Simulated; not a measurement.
# BaTe: a line through an energy map, part 2 of 2

Aim: follow the energy of BaTe (Fm-3m, No. 225; 2 atoms in the cell) along one coordinate, amplitude of mode 4 (95 cm⁻¹), with the other held at equal normal strain along x, y and z = 0.83 %.

DFT PBEsol, scalar-relativistic, plane waves, PAW. The steps go on from the part before.

### Step 7. Point (−0.096 Å, 0.83 %)

The input, input.yaml:

```yaml
crystal:
  lattice:
    - [0.0, 3.5002100037, 3.5002100037]
    - [3.5002100037, 0.0, 3.5002100037]
    - [3.5002100037, 3.5002100037, 0.0]
  atoms:
    - { symbol: Ba, position: [0.012780969, -0.012780969, -0.012780969] }
    - { symbol: Te, position: [0.4862447325, 0.5137552675, 0.5137552675] }
basis:
  ecutwfc: 420
kpoints:
  mp_grid: { grid: [8, 8, 8] }
hamiltonian:
  xc: pbesol
  pseudopotentials: { kind: paw }
scf:
  occupations: { method: gaussian, width: 0.05 }
output:
  forces: true
  stress: true
  eigenvalues: true
```

The run is started by

```bash
> dft run input.yaml --threads 1 --pin off --max-ram 2048MiB --backend cpu --events-out ev --progress --plain --runs-dir out
```

The log of the run:

```text
Warning: RAYON_NUM_THREADS=1 ignored (pool sized by the plan → 1); use --threads N
Engine: dft, aarch64-unknown-linux-gnu
Pseudopotentials: kind: paw
Pseudopotential: Ba, paw, valence charge 10, recommended cutoff 420 eV (normal), Ba.paw
Pseudopotential: Te, paw, valence charge 16, recommended cutoff 420 eV (normal), Te.paw
Functional definition: PBEsol
  exchange = pbesol_x
  correlation = pbesol_c
Crystal: 2 atoms, lattice volume = 85.765 Å³
Basis set: ecut = 420 eV, 1687 PW (Γ), exchange–correlation on 72×72×72 points (8 copies of the dense FFT grid, shifted against one another)
Bands: 17, of which v1, the nominal top of the filled ones, is band 13 counted from 1 (12 counted from 0)
Symmetry: 8 space group operations
Space group: I4mm (ITA 107), of the structure as read, at distance tolerance 4.4e-5 Å
k-points: 59 of 512 (time reversal used)
Non-local potential: Ba, projectors of the file, l = 0: 3, l = 1: 2, l = 2: 2, l = 3: 2
Non-local potential: Te, projectors of the file, l = 0: 2, l = 1: 2, l = 2: 2, l = 3: 2
PAW form: soft (Blöchl's): semilocal exchange-correlation on the pseudo side does not see the compensation charge
PAW frozen core: Ba, regenerated for the run's functional, and the local potential with it (the file was generated under x = pbe(κ = 0.804, μ = 0.2195149727645171), c = pbe(β = 0.06672455060314922))
PAW frozen core: Te, regenerated for the run's functional, and the local potential with it (the file was generated under x = pbe(κ = 0.804, μ = 0.2195149727645171), c = pbe(β = 0.06672455060314922))
PAW one-centre angular grid: Ba, 194 points (default); XC on 64 Gauss nodes
PAW one-centre angular grid: Te, 590 points (default); XC on 64 Gauss nodes
Initial density: superposition of atomic densities (neutral atoms: chi_scale 0, normalization atom), corrected by the library's trained network
Initial wavefunctions: pseudopotential atomic-orbital guess
Functional: x = pbesol(κ = 0.804, μ = 0.12345679012345678), c = pbesol(β = 0.046)
SCF iter   1: F=—  HF=-12767.670904 eV  |F-HF|=—  |Δ(HF+E_count)|=         —  Δρ=2.10e-3  dr2=8.04e-3  ethr=1.77e-3  ⟨swp⟩=9.8  Hψ=6643  notcnv=0
preconditioner: auto → none  [insulator: Δε(μ)=1.513 eV  Ē_g=11.123 eV  σ=0.050 eV  W_gap=1.00  n_scr=14 (ndim 8)  ℏωp=15.0 eV  f_vac=0.011  D(μ)=0.00/eV (n_scr^D=0)  ε∞_Penn≈2.8]
SCF iter   2: F=—  HF=-12767.668061 eV  |F-HF|=—  |Δ(HF+E_count)|=   2.84e-3  Δρ=7.88e-4  dr2=3.90e-4  ethr=3.09e-5  ⟨swp⟩=2.8  Hψ=2373  notcnv=0
SCF iter   3: F=—  HF=-12767.668100 eV  |F-HF|=—  |Δ(HF+E_count)|=   3.88e-5  Δρ=4.00e-4  dr2=9.32e-5  ethr=1.50e-6  ⟨swp⟩=2.3  Hψ=1407  notcnv=0
SCF iter   4: F=—  HF=-12767.668136 eV  |F-HF|=—  |Δ(HF+E_count)|=   3.59e-5  Δρ=1.69e-4  dr2=1.69e-5  ethr=3.58e-7  ⟨swp⟩=1.1  Hψ=1054  notcnv=0
SCF iter   5: F=—  HF=-12767.668142 eV  |F-HF|=—  |Δ(HF+E_count)|=   5.59e-6  Δρ=3.72e-5  dr2=7.65e-7  ethr=6.51e-8  ⟨swp⟩=2.2  Hψ=1352  notcnv=0
SCF iter   6: F=-12767.668142 eV  HF=-12767.668142 eV  |F-HF|=3.82e-9  |Δ(HF+E_count)|=   3.19e-7  Δρ=3.98e-6  dr2=9.84e-9  ethr=3.85e-10  ⟨swp⟩=6.9  Hψ=5660  notcnv=0
SCF 1 converged in 6 iterations: F = -12767.668142 eV  dr2 = 9.84e-9
SCF converged after 6 iterations
Free energy (F): -12767.668142 eV
Harris-Foulkes:  -12767.668142 eV  (|F-HF|=3.82e-9)
Internal energy: -12767.668142 eV  (E = F + TS)
E sigma→0 (E₀):  -12767.668142 eV
Fermi energy:    6.995703 eV
--- Per-component energies (eV) ---
  E_band       = -336.805837
  E_kinetic    = 349.908811
  E_local      = -1855.256796  (includes V_loc(G=0)·N_el)
  E_nonlocal   = -249.162623
  E_hartree    = 1038.310589
  E_xc         = -290.802009
  E_vxc        = -240.537184  (∫ρ·V_xc dr)
  E_paw        = -9725.800302  (= ΣΔE_a)
  E_vpaw       = -418.378913  (= ΣTr[D̂ρ^β])
  E_aug_tail   = -0.000180  (compensation charges beyond the density's cutoff)
  E_ewald      = -2035.391879
  E_core_change = 0.526248  (= ΣΔE_core)
  E_smearing   = -0.000000  (= −TS)
  E_closure    = 0.000000  (closes the sum)
  Σ components = -12767.668142   (vs F -12767.668142, Δ=0.00e0)
--- Forces (eV/Å), atoms counted from 1 ---
  atom   1  Ba     0.40800502     0.00000000    -0.00000000
  atom   2  Te    -0.40804381     0.00000000     0.00000000
  max |Σ_I F_I| component: 3.88e-5 eV/Å
--- Stress (GPa, compression-positive) ---
        0.189475       0.000000       0.000000
        0.000000      -0.864890       0.000000
        0.000000       0.000000      -0.864890
  P = ⅓ Tr σ = -0.5134 GPa (-5.134 kbar)
--- Band table (eV; the first three rows and the last of 59) ---
  k-point 0: bands = ["-28.6169", "-28.6158", "-28.6079", "-28.6064", "-28.6064", "-20.6078", "-5.7671", "-5.7456", "-5.7456", "-3.2656", "6.2102", "6.2102", "6.2118", "9.0726", "9.2250", "9.2751", "9.2751"]
  k-point 1: bands = ["-28.6169", "-28.6158", "-28.6079", "-28.6064", "-28.6064", "-20.6058", "-5.8359", "-5.7559", "-5.7475", "-3.1478", "5.6976", "6.0050", "6.0345", "9.1806", "9.3959", "9.4199", "9.7729"]
  k-point 2: bands = ["-28.6169", "-28.6158", "-28.6078", "-28.6064", "-28.6063", "-20.6010", "-6.0006", "-5.7609", "-5.7518", "-2.8798", "4.8879", "5.6105", "5.6329", "9.3055", "9.8926", "9.8932", "10.9896"]
  k-point 58: bands = ["-28.6171", "-28.6157", "-28.6076", "-28.6063", "-28.6063", "-20.5892", "-5.9313", "-5.8973", "-5.8973", "-2.8431", "5.0184", "5.3272", "5.3272", "9.7731", "9.7731", "11.1030", "11.4407"]
```

It took 17 s on 1 thread of Arm Neoverse N1, shared host; peak memory 0.4 GiB.

Energy on the map's scale: 41 meV.

### Step 8. The run at (−0.048 Å, 0.83 %)

input.yaml: that of step 7 with these lines changed.

```diff
@@ -6,4 +6,4 @@
   atoms:
-    - { symbol: Ba, position: [0.012780969, -0.012780969, -0.012780969] }
-    - { symbol: Te, position: [0.4862447325, 0.5137552675, 0.5137552675] }
+    - { symbol: Ba, position: [0.0063971761, -0.0063971761, -0.0063971761] }
+    - { symbol: Te, position: [0.4931151645, 0.5068848355, 0.5068848355] }
 basis:
@@ -21 +21,5 @@
   eigenvalues: true
+  write_density: true
+  write_potential: true
+  elf: true
+  volumetric_format: npy
```

The run is started by

```bash
> dft run input.yaml --threads 1 --pin off --max-ram 2048MiB --backend cpu --events-out ev --progress --plain --runs-dir out
```

The log of the run:

```text
Warning: RAYON_NUM_THREADS=1 ignored (pool sized by the plan → 1); use --threads N
[... 7 set-up lines as earlier in the session ...]
Crystal: 2 atoms, lattice volume = 85.765 Å³
Basis set: ecut = 420 eV, 1687 PW (Γ), exchange–correlation on 72×72×72 points (8 copies of the dense FFT grid, shifted against one another)
Bands: 17, of which v1, the nominal top of the filled ones, is band 13 counted from 1 (12 counted from 0)
[... 2 set-up lines as earlier in the session ...]
k-points: 59 of 512 (time reversal used)
[... 10 set-up lines as earlier in the session ...]
SCF iter   1: F=—  HF=-12767.698279 eV  |F-HF|=—  |Δ(HF+E_count)|=         —  Δρ=2.09e-3  dr2=7.92e-3  ethr=1.77e-3  ⟨swp⟩=9.7  Hψ=6578  notcnv=0
preconditioner: auto → none  [insulator: Δε(μ)=1.475 eV  Ē_g=11.129 eV  σ=0.050 eV  W_gap=1.00  n_scr=14 (ndim 8)  ℏωp=15.0 eV  f_vac=0.012  D(μ)=0.00/eV (n_scr^D=0)  ε∞_Penn≈2.8]
SCF iter   2: F=—  HF=-12767.695404 eV  |F-HF|=—  |Δ(HF+E_count)|=   2.88e-3  Δρ=7.72e-4  dr2=3.62e-4  ethr=3.05e-5  ⟨swp⟩=2.9  Hψ=2390  notcnv=0
SCF iter   3: F=—  HF=-12767.695452 eV  |F-HF|=—  |Δ(HF+E_count)|=   4.79e-5  Δρ=3.90e-4  dr2=8.90e-5  ethr=1.39e-6  ⟨swp⟩=2.2  Hψ=1289  notcnv=0
SCF iter   4: F=—  HF=-12767.695489 eV  |F-HF|=—  |Δ(HF+E_count)|=   3.72e-5  Δρ=9.60e-5  dr2=4.87e-6  ethr=3.42e-7  ⟨swp⟩=1.8  Hψ=1174  notcnv=0
SCF iter   5: F=—  HF=-12767.695491 eV  |F-HF|=—  |Δ(HF+E_count)|=   2.08e-6  Δρ=1.31e-5  dr2=1.03e-7  ethr=1.87e-8  ⟨swp⟩=2.2  Hψ=1273  notcnv=0
SCF iter   6: F=-12767.695491 eV  HF=-12767.695491 eV  |F-HF|=3.71e-10  |Δ(HF+E_count)|=   4.79e-8  Δρ=1.09e-6  dr2=1.62e-9  ethr=3.85e-10  ⟨swp⟩=10.6  Hψ=7991  notcnv=0
SCF 1 converged in 6 iterations: F = -12767.695491 eV  dr2 = 1.62e-9
SCF converged after 6 iterations
Free energy (F): -12767.695491 eV
Harris-Foulkes:  -12767.695491 eV  (|F-HF|=3.71e-10)
Internal energy: -12767.695491 eV  (E = F + TS)
E sigma→0 (E₀):  -12767.695491 eV
Fermi energy:    7.013267 eV
--- Per-component energies (eV) ---
  E_band       = -336.761844
  E_kinetic    = 349.778792
  E_local      = -1852.296875  (includes V_loc(G=0)·N_el)
  E_nonlocal   = -249.190852
  E_hartree    = 1036.901525
  E_xc         = -290.755105
  E_vxc        = -240.475363  (∫ρ·V_xc dr)
  E_paw        = -9725.795659  (= ΣΔE_a)
  E_vpaw       = -418.381227  (= ΣTr[D̂ρ^β])
  E_aug_tail   = -0.000178  (compensation charges beyond the density's cutoff)
  E_ewald      = -2036.863388
  E_core_change = 0.526248  (= ΣΔE_core)
  E_smearing   = -0.000000  (= −TS)
  E_closure    = 0.000000  (closes the sum)
  Σ components = -12767.695491   (vs F -12767.695491, Δ=0.00e0)
--- Forces (eV/Å), atoms counted from 1 ---
  atom   1  Ba     0.18903410     0.00000000     0.00000000
  atom   2  Te    -0.18904290     0.00000000     0.00000000
  max |Σ_I F_I| component: 8.80e-6 eV/Å
--- Stress (GPa, compression-positive) ---
       -0.533154       0.000000       0.000000
        0.000000      -0.794788       0.000000
        0.000000       0.000000      -0.794788
  P = ⅓ Tr σ = -0.7076 GPa (-7.076 kbar)
--- Band table (eV; the first three rows and the last of 59) ---
  k-point 0: bands = ["-28.6120", "-28.6117", "-28.6029", "-28.6024", "-28.6024", "-20.6144", "-5.7569", "-5.7518", "-5.7518", "-3.2687", "6.2476", "6.2476", "6.2477", "9.0801", "9.2163", "9.2290", "9.2290"]
  k-point 1: bands = ["-28.6121", "-28.6117", "-28.6028", "-28.6024", "-28.6024", "-20.6124", "-5.8317", "-5.7558", "-5.7535", "-3.1506", "5.7353", "6.0308", "6.0388", "9.1874", "9.4010", "9.4074", "9.7733"]
  k-point 2: bands = ["-28.6120", "-28.6117", "-28.6028", "-28.6024", "-28.6024", "-20.6076", "-5.9967", "-5.7598", "-5.7575", "-2.8817", "4.9027", "5.6208", "5.6265", "9.3241", "9.9060", "9.9065", "11.0159"]
  k-point 58: bands = ["-28.6122", "-28.6117", "-28.6026", "-28.6023", "-28.6023", "-20.5959", "-5.9172", "-5.9032", "-5.9032", "-2.8506", "5.0166", "5.3474", "5.3474", "9.7405", "9.7405", "11.1008", "11.4296"]
```

Wall time 23 s (1 thread of Arm Neoverse N1, shared host); peak memory 0.4 GiB.

The maps below are laid out on this run's own conventional cell (a, b, c = 4.950, 4.950, 7.000 Å).

Density in a lattice plane of the grid's cell (edges 4.95 and 7.00 Å, at 0.000 of the third edge), which holds Ba and Te.

Ten even steps from ' ' (0.01 e/Å³) to '@' (17.00 e/Å³):
```
                                
                                
                                
                                
                                
                                
                                
....                          ..
##==..                      ..==
@@**::                      ::**
++--..                      ..--
..                              
                                
                                
                                
                                
                                
                                
                                
                                
```
Columns run along the first of these edges and rows up along the second, over one cell in 16 and 20 even steps from the bottom left corner. Atoms in the plane (fractional): Ba at (0.00, 0.99), Te at (0.00, 0.51).

ELF in the same plane.

Values, 12 rows by 8 columns:
```
0.57 0.88 0.46 0.03 0.05 0.03 0.46 0.88
0.72 0.50 0.05 0.02 0.03 0.02 0.05 0.50
0.24 0.21 0.15 0.05 0.03 0.05 0.15 0.21
0.63 0.71 0.69 0.25 0.04 0.25 0.69 0.71
0.15 0.46 0.74 0.44 0.06 0.44 0.74 0.45
0.04 0.25 0.70 0.48 0.06 0.48 0.70 0.25
0.27 0.50 0.75 0.41 0.05 0.41 0.75 0.50
0.69 0.74 0.65 0.20 0.03 0.20 0.65 0.74
0.21 0.19 0.12 0.04 0.03 0.04 0.12 0.19
0.65 0.40 0.04 0.02 0.04 0.02 0.04 0.40
0.76 0.88 0.38 0.03 0.06 0.03 0.38 0.88
0.05 0.75 0.64 0.04 0.06 0.03 0.64 0.75
```
Columns run along the first of these edges and rows up along the second, over one cell in 8 and 12 even steps from the bottom left corner. Atoms in the plane (fractional): Ba at (0.00, 0.99), Te at (0.00, 0.51).

Both are smooth fields of the valence electrons: close to the nuclei they are not physical.

The highest ELF values outside the cores: 0.75 beside Te, off the lines to its neighbours, 1.4 Å from Te.

That is 14 meV from the zero.

### Step 9. The run at (0.000 Å, 0.83 %)

The input, input.yaml:

```yaml
crystal:
  lattice:
    - [0.0, 3.5002100037, 3.5002100037]
    - [3.5002100037, 0.0, 3.5002100037]
    - [3.5002100037, 3.5002100037, 0.0]
  atoms:
    - { symbol: Ba, position: [0.0, 0.0, 0.0] }
    - { symbol: Te, position: [0.5, 0.5, 0.5] }
basis:
  ecutwfc: 420
kpoints:
  mp_grid: { grid: [8, 8, 8] }
hamiltonian:
  xc: pbesol
  pseudopotentials: { kind: paw }
scf:
  occupations: { method: gaussian, width: 0.05 }
output:
  forces: true
  stress: true
  eigenvalues: true
```

The run is started by

```bash
> dft run input.yaml --threads 1 --pin off --max-ram 2048MiB --backend cpu --events-out ev --progress --plain --runs-dir out
```

The log of the run:

```text
Warning: RAYON_NUM_THREADS=1 ignored (pool sized by the plan → 1); use --threads N
[... 7 set-up lines as earlier in the session ...]
Crystal: 2 atoms, lattice volume = 85.765 Å³
Basis set: ecut = 420 eV, 1687 PW (Γ), exchange–correlation on 72×72×72 points (8 copies of the dense FFT grid, shifted against one another)
Bands: 17, of which v1, the nominal top of the filled ones, is band 13 counted from 1 (12 counted from 0)
Symmetry: 48 space group operations
Space group: Fm-3m (ITA 225), of the structure as read, at distance tolerance 4.4e-5 Å
k-points: 29 of 512
[... 10 set-up lines as earlier in the session ...]
SCF iter   1: F=—  HF=-12767.706894 eV  |F-HF|=—  |Δ(HF+E_count)|=         —  Δρ=2.09e-3  dr2=8.06e-3  ethr=1.77e-3  ⟨swp⟩=9.4  Hψ=3207  notcnv=0
preconditioner: auto → none  [insulator: Δε(μ)=1.461 eV  Ē_g=11.131 eV  σ=0.050 eV  W_gap=1.00  n_scr=14 (ndim 8)  ℏωp=15.0 eV  f_vac=0.012  D(μ)=0.00/eV (n_scr^D=0)  ε∞_Penn≈2.8]
SCF iter   2: F=—  HF=-12767.704085 eV  |F-HF|=—  |Δ(HF+E_count)|=   2.81e-3  Δρ=7.80e-4  dr2=3.83e-4  ethr=3.10e-5  ⟨swp⟩=2.9  Hψ=1178  notcnv=0
SCF iter   3: F=—  HF=-12767.704120 eV  |F-HF|=—  |Δ(HF+E_count)|=   3.52e-5  Δρ=3.97e-4  dr2=9.18e-5  ethr=1.47e-6  ⟨swp⟩=2.4  Hψ=706  notcnv=0
SCF iter   4: F=—  HF=-12767.704155 eV  |F-HF|=—  |Δ(HF+E_count)|=   3.49e-5  Δρ=1.72e-4  dr2=1.74e-5  ethr=3.53e-7  ⟨swp⟩=1.1  Hψ=519  notcnv=0
SCF iter   5: F=—  HF=-12767.704161 eV  |F-HF|=—  |Δ(HF+E_count)|=   5.78e-6  Δρ=3.83e-5  dr2=8.32e-7  ethr=6.69e-8  ⟨swp⟩=2.1  Hψ=648  notcnv=0
SCF iter   6: F=-12767.704161 eV  HF=-12767.704161 eV  |F-HF|=4.54e-9  |Δ(HF+E_count)|=   3.25e-7  Δρ=4.11e-6  dr2=9.75e-9  ethr=3.85e-10  ⟨swp⟩=6.8  Hψ=2606  notcnv=0
SCF 1 converged in 6 iterations: F = -12767.704161 eV  dr2 = 9.75e-9
SCF converged after 6 iterations
Free energy (F): -12767.704161 eV
Harris-Foulkes:  -12767.704161 eV  (|F-HF|=4.54e-9)
Internal energy: -12767.704161 eV  (E = F + TS)
E sigma→0 (E₀):  -12767.704161 eV
Fermi energy:    7.018500 eV
--- Per-component energies (eV) ---
  E_band       = -336.746376
  E_kinetic    = 349.736336
  E_local      = -1851.318348  (includes V_loc(G=0)·N_el)
  E_nonlocal   = -249.200197
  E_hartree    = 1036.436762
  E_xc         = -290.739761
  E_vxc        = -240.455121  (∫ρ·V_xc dr)
  E_paw        = -9725.794141  (= ΣΔE_a)
  E_vpaw       = -418.382356  (= ΣTr[D̂ρ^β])
  E_aug_tail   = -0.000175  (compensation charges beyond the density's cutoff)
  E_ewald      = -2037.350885
  E_core_change = 0.526248  (= ΣΔE_core)
  E_smearing   = -0.000000  (= −TS)
  E_closure    = -0.000000  (closes the sum)
  Σ components = -12767.704161   (vs F -12767.704161, Δ=0.00e0)
--- Forces (eV/Å), atoms counted from 1 ---
  atom   1  Ba    -0.00000000     0.00000000     0.00000000
  atom   2  Te     0.00000000    -0.00000000    -0.00000000
  max |Σ_I F_I| component: 2.52e-29 eV/Å
--- Stress (GPa, compression-positive) ---
       -0.770207      -0.000000       0.000000
       -0.000000      -0.770207       0.000000
       -0.000000      -0.000000      -0.770207
  P = ⅓ Tr σ = -0.7702 GPa (-7.702 kbar)
--- Band table (eV; the first three rows and the last of 29) ---
  k-point 0: bands = ["-28.6104", "-28.6104", "-28.6012", "-28.6012", "-28.6012", "-20.6164", "-5.7537", "-5.7537", "-5.7537", "-3.2695", "6.2604", "6.2604", "6.2604", "9.0827", "9.2135", "9.2135", "9.2135"]
  k-point 1: bands = ["-28.6104", "-28.6104", "-28.6012", "-28.6011", "-28.6011", "-20.6145", "-5.8307", "-5.7553", "-5.7553", "-3.1514", "5.7490", "6.0395", "6.0395", "9.1898", "9.4032", "9.4032", "9.7761"]
  k-point 2: bands = ["-28.6104", "-28.6104", "-28.6011", "-28.6011", "-28.6011", "-20.6097", "-5.9955", "-5.7593", "-5.7593", "-2.8821", "4.9079", "5.6242", "5.6242", "9.3305", "9.9113", "9.9113", "11.0302"]
  k-point 28: bands = ["-28.6106", "-28.6104", "-28.6011", "-28.6011", "-28.6009", "-20.5980", "-5.9126", "-5.9050", "-5.9050", "-2.8529", "5.0161", "5.3542", "5.3542", "9.7295", "9.7295", "11.1001", "11.4258"]
```

Run time: 5.4 s. Hardware: 1 thread of Arm Neoverse N1, shared host; peak memory 0.36 GiB.

Energy on the map's scale: 5 meV.

### Step 10. What came out

What follows sums up all 2 parts.

```
amplitude of mode 4 (95 cm⁻¹), largest displacement in the unstrained cell (Å)  step  energy (meV)  slope (meV per Å)  pressure (GPa)  band gap on the k-mesh (eV)  largest force on an atom (eV/Å)
                                                                        −0.191     3           172              −2059            0.35                        1.691                             1.06
                                                                        −0.143     6            92              −1337           −0.17                        1.623                             0.69
                                                                        −0.096     7            41               −794           −0.51                        1.567                             0.41
                                                                        −0.048     8            14               −368           −0.71                        1.529                             0.19
                                                                         0.000     9             5                  0           −0.77                        1.516                             0.00
                                                                         0.048     –            14                368           −0.71                        1.529                             0.19
                                                                         0.096     –            41                794           −0.51                        1.567                             0.41
                                                                         0.143     –            92               1337           −0.17                        1.623                             0.69
                                                                         0.191     –           172               2059            0.35                        1.691                             1.06
```

Energies count from the relaxed high-symmetry cell. Rows without a step come from runs not printed here or follow by symmetry. Slopes come from the forces (and the stress, where the cell changes), not from differences of energies.

```csv
run,outcome
"step 4, run with occupations.method cold, occupations.width 0.005, dr2_threshold 0.0001, ecutwfc left out (against step 3)","converged, 4 SCF cycles"
```

What this shows: Along the line the energy is lowest at 0.000 Å, 5 meV from the zero. Energies and slopes round the minimum, fitted together, put the minimum at 0.0000 Å, with a curvature of about 7500 meV per Å². The highest point computed, at −0.191 Å, lies 167 meV above the lowest. This is one cut through a surface in two coordinates; the map's lowest point lies off it. These runs have no spin-orbit coupling; with Te it would split and shift bands.

The gaps are Kohn-Sham values of a semilocal functional, not quasiparticle or optical gaps. Such gaps usually fall short of the measured ones; spin-orbit coupling, left out here, narrows gaps with Te, so the two errors partly cancel.
